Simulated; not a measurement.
# C3H12BNO: reading failed and doubtful runs

Aim: try 3 inputs for C3H12BNO as typed, read how each ends, and find what has to change.

Computed with an electronic-structure code, Gaussian basis. Level: the settings change from run to run.

1 further run of the same task is left out (it didn't finish). Runs told in other sessions of the task aren't counted.

## Step 1: The relaxed structure

The geometry comes from an earlier relaxation with PBE0-D4 in a triple-zeta def2 set; it is a stationary point, not always the lowest conformer.

SMILES `CO[B-](C)(C)[NH3+]`, 18 atoms, charge 0, spin multiplicity 1.

Atoms are counted from 1 here; the program's logs count them from 0.

Bond lengths: C1–O2 1.392 Å, C1–H7 1.094 Å, C1–H8 1.098 Å, C1–H9 1.105 Å, O2–B3 1.441 Å, B3–C4 1.612 Å, B3–C5 1.606 Å, B3–N6 1.724 Å, C4–H10 1.095 Å, C4–H11 1.096 Å, C4–H12 1.097 Å, C5–H13 1.097 Å, C5–H14 1.097 Å, C5–H15 1.094 Å, N6–H16 1.014 Å, N6–H17 1.015 Å, N6–H18 1.015 Å. Angles: O2–C1–H7 108.7°, O2–C1–H8 112.5°, O2–C1–H9 113.2°, H7–C1–H8 108.1°, H7–C1–H9 107.1°, H8–C1–H9 107.0°, C1–O2–B3 120.0°, O2–B3–C4 117.4°, O2–B3–C5 110.4°, O2–B3–N6 102.8°, C4–B3–C5 115.6°, C4–B3–N6 104.6°, C5–B3–N6 104.0°, B3–C4–H10 109.9°, B3–C4–H11 112.0°, B3–C4–H12 114.7°, H10–C4–H11 106.2°, H10–C4–H12 106.4° and more.

## Step 2: Attempt 1

The input, in.yaml:

```yaml
crystal:
  periodic: [false, false, false]
  atoms:
    - {symbol: C, position_ang: [1.664080, -0.642943, 1.259760]}
    - {symbol: O, position_ang: [0.950609, 0.464269, 0.810443]}
    - {symbol: B, position_ang: [-0.074680, 0.303795, -0.189584]}
    - {symbol: C, position_ang: [0.093523, -0.909813, -1.237484]}
    - {symbol: C, position_ang: [-0.461322, 1.725378, -0.829603]}
    - {symbol: N, position_ang: [-1.458014, -0.120743, 0.747035]}
    - {symbol: H, position_ang: [2.365098, -0.317635, 2.033545]}
    - {symbol: H, position_ang: [2.239870, -1.125649, 0.459476]}
    - {symbol: H, position_ang: [1.022132, -1.421234, 1.709888]}
    - {symbol: H, position_ang: [0.991647, -0.755963, -1.844831]}
    - {symbol: H, position_ang: [-0.744884, -0.964838, -1.941210]}
    - {symbol: H, position_ang: [0.195351, -1.901345, -0.778978]}
    - {symbol: H, position_ang: [-0.597128, 2.503346, -0.068492]}
    - {symbol: H, position_ang: [-1.367019, 1.697938, -1.447523]}
    - {symbol: H, position_ang: [0.348603, 2.068630, -1.480341]}
    - {symbol: H, position_ang: [-1.301476, 0.661477, 1.485141]}
    - {symbol: H, position_ang: [-1.601476, 0.611477, 1.435141]}
    - {symbol: H, position_ang: [-1.310949, -0.997252, 1.237078]}
basis:
  gaussian: {orbitals: "6-31G*", fitting: {mean_field: cc-pVTZ-jkfit}}
hamiltonian: {xc: {name: PBE0}, dispersion: d3bj}
```

Run with:

```bash
$ dft run in.yaml --threads 4 --pin off --events-out ev --progress --plain --max-ram 11315MiB
```

Log:

```text
Functional definition: PBE0
  name "PBE0"
  cite "Adamo & Barone, J. Chem. Phys. 110, 6158 (1999) doi:10.1063/1.478522"
  cite "Perdew, Burke & Ernzerhof, Phys. Rev. Lett. 77, 3865 (1996) doi:10.1103/PhysRevLett.77.3865"
  parent pbe
  parameter a = 0.25
  parameter kappa = 0.804
  parameter beta = 0.06672455060314922
  exchange = (1 - a)*pbe_x(kappa = kappa, mu = beta*pi^2/3) + a*exact_x
  correlation = pbe_c(beta = beta)
834 factors; integrals over basis functions are off by at most 1.2e-1 eV
mean field evaluation 1: about -7483.2428 eV, gradient 6.7e1 eV
mean field evaluation 2: about -7479.8349 eV, gradient 7.7e1 eV
mean field evaluation 4: about -7493.0147 eV, gradient 2.8e0 eV
mean field evaluation 8: about -7493.0219 eV, gradient 3.2e-2 eV
mean field -7493.02193041 eV, -275.3634769900 hartree, gradient 7.6e-5 eV, S^2 0.000000; 0 other end points of the search recorded, 0 dependent functions left out
reference -7493.02194990 eV, -275.3634777061 hartree; 25, 25 occupied and 89, 89 virtual orbitals, 834 factors
Total energy: -7493.35046893 eV, -275.3755505579 hartree
```

Run time: 0.45 s. Hardware: 4 threads of AMD EPYC 9R45, shared host.

Diagnosis: The run converged, but a converged run isn't a right one. One atom was put on top of another. The shortest distance is 0.31 Å (H16–H17), against 1.01 Å in the relaxed molecule. Its energy is no property of the relaxed molecule. To mend it, restore the atom's position.

## Step 3: Attempt 2

The input, in.yaml:

```yaml
crystal:
  periodic: [false, false, false]
  atoms:
    - {symbol: C, position_ang: [1.685928, -0.722613, 1.271928]}
    - {symbol: O, position_ang: [1.024204, 0.594047, 0.841495]}
    - {symbol: B, position_ang: [-0.104708, 0.251348, -0.093876]}
    - {symbol: C, position_ang: [0.020822, -1.042686, -1.179320]}
    - {symbol: C, position_ang: [-0.553195, 1.683574, -0.798005]}
    - {symbol: N, position_ang: [-1.417460, -0.134207, 0.766925]}
    - {symbol: H, position_ang: [2.295858, -0.278368, 2.029735]}
    - {symbol: H, position_ang: [2.214212, -1.308091, 0.605090]}
    - {symbol: H, position_ang: [0.920445, -1.428847, 1.680948]}
    - {symbol: H, position_ang: [1.033721, -0.744862, -1.843427]}
    - {symbol: H, position_ang: [-0.766324, -0.911462, -1.707929]}
    - {symbol: H, position_ang: [0.202423, -1.898399, -0.651264]}
    - {symbol: H, position_ang: [-0.569310, 2.502815, 0.059527]}
    - {symbol: H, position_ang: [-1.209098, 1.709472, -1.310972]}
    - {symbol: H, position_ang: [0.288573, 2.000555, -1.563207]}
    - {symbol: H, position_ang: [-2.277383, -0.350260, 0.303754]}
    - {symbol: H, position_ang: [-1.660870, 0.650372, 1.388266]}
    - {symbol: H, position_ang: [-1.219173, -0.968907, 1.118994]}
basis:
  gaussian: {orbitals: "6-31++G**"}
hamiltonian: {xc: {name: PBE1PBE}}
accuracy: high
output: {forces: true}
```

Launched as before.

Log:

```text
Error: YAML parse error: error: line 24 column 19: hamiltonian.xc: no functional is named "PBE1PBE"; the names, which are not case-sensitive, are SVWN5, SPW92, PBE, PBE0, PBEsol, revPBE, revPBE0, RPBE, rPW86-PBE, HSE06, wPBEh, LC-wPBE, HISS, HF, BLYP, B3LYP, B3LYP5, BHLYP, CAM-B3LYP, r2SCAN, r2SCANh, r2SCAN0, r2SCAN50, B97, wB97, wB97X, wB97X-V, B97M-V, wB97M-V, B2PLYP, B2GP-PLYP, PBE0-DH, PBE-QIDH
  --> <input>:24:19
   |
22 | basis:
23 |   gaussian: {orbitals: "6-31++G**"}
24 | hamiltonian: {xc: {name: PBE1PBE}}
   |                   ^ hamiltonian.xc: no functional is named "PBE1PBE"; the names, which are not case-sensitive, are SVWN5, SPW92, PBE, PBE0, PBEsol, revPBE, revPBE0, RPBE, rPW86-PBE, HSE06, wPBEh, LC-wPBE, HISS, HF, BLYP, B3LYP, B3LYP5, BHLYP, CAM-B3LYP, r2SCAN, r2SCANh, r2SCAN0, r2SCAN50, B97, wB97, wB97X, wB97X-V, B97M-V, wB97M-V, B2PLYP, B2GP-PLYP, PBE0-DH, PBE-QIDH
25 | accuracy: high
26 | output: {forces: true}
   |
```

It took 0.05 s on 4 threads of AMD EPYC 9R45, shared host.

What is wrong: The program refused the input. The method's name isn't one that the program takes here. Its coordinates are also moved off the relaxed structure (shortest distance 0.83 Å, against 1.01 Å), and have to be restored too. To mend it, name a functional that the program knows.

## Step 4: Attempt 3

The input, in.yaml:

```yaml
crystal:
  periodic: [false, false, false]
  atoms:
    - {symbol: C, position_ang: [1.664080, -0.642943, 1.259760]}
    - {symbol: O, position_ang: [0.950609, 0.464269, 0.810443]}
    - {symbol: B, position_ang: [-0.074680, 0.303795, -0.189584]}
    - {symbol: C, position_ang: [0.093523, -0.909813, -1.237484]}
    - {symbol: C, position_ang: [-0.461322, 1.725378, -0.829603]}
    - {symbol: N, position_ang: [-1.458014, -0.120743, 0.747035]}
    - {symbol: H, position_ang: [2.365098, -0.317635, 2.033545]}
    - {symbol: H, position_ang: [2.239870, -1.125649, 0.459476]}
    - {symbol: H, position_ang: [1.022132, -1.421234, 1.709888]}
    - {symbol: H, position_ang: [0.991647, -0.755963, -1.844831]}
    - {symbol: H, position_ang: [-0.744884, -0.964838, -1.941210]}
    - {symbol: H, position_ang: [0.195351, -1.901345, -0.778978]}
    - {symbol: H, position_ang: [-0.597128, 2.503346, -0.068492]}
    - {symbol: H, position_ang: [-1.367019, 1.697938, -1.447523]}
    - {symbol: H, position_ang: [0.348603, 2.068630, -1.480341]}
    - {symbol: H, position_ang: [-2.292841, -0.206219, 0.177480]}
    - {symbol: H, position_ang: [-1.601476, 0.611477, 1.435141]}
    - {symbol: H, position_ang: [-1.310949, -0.997252, 1.237078]}
basis:
  gaussian: {orbitals: "6-311G**", final_grid: {core_spheres: 5, valence_spheres: 4, degree: 11}}
hamiltonian: {xc: {name: B3LYP}, dispersion: d4}
output: {forces: true}
```

The command is unchanged.

Log:

```text
Error: <dir> can't be read: No such file or directory (os error 2)
```

Run time: 0.05 s. Hardware: 4 threads of AMD EPYC 9R45, shared host.

Diagnosis: The run ended at the input check. Its message: «<dir> can't be read: No such file or directory (os error 2)» No basis of that name is known. Remedy: choose a basis that the program's library holds for every element.

## Step 5: How the tries ended

```tsv
attempt	level	ended	cause	time
1	PBE0/6-31G*	converged	one atom was put on top of another	0.45 s
2	PBE1PBE/6-31++G**	refused	the method's name isn't one that the program takes here	0.05 s
3	B3LYP/6-311G**	refused	no basis of that name is known	0.05 s
```

In words: 1 converged, 2 refused. A refusal costs next to no computing time. The dangerous case is the input that converges on a wrong geometry, charge, spin, basis or grid: often only a look at the input shows it.
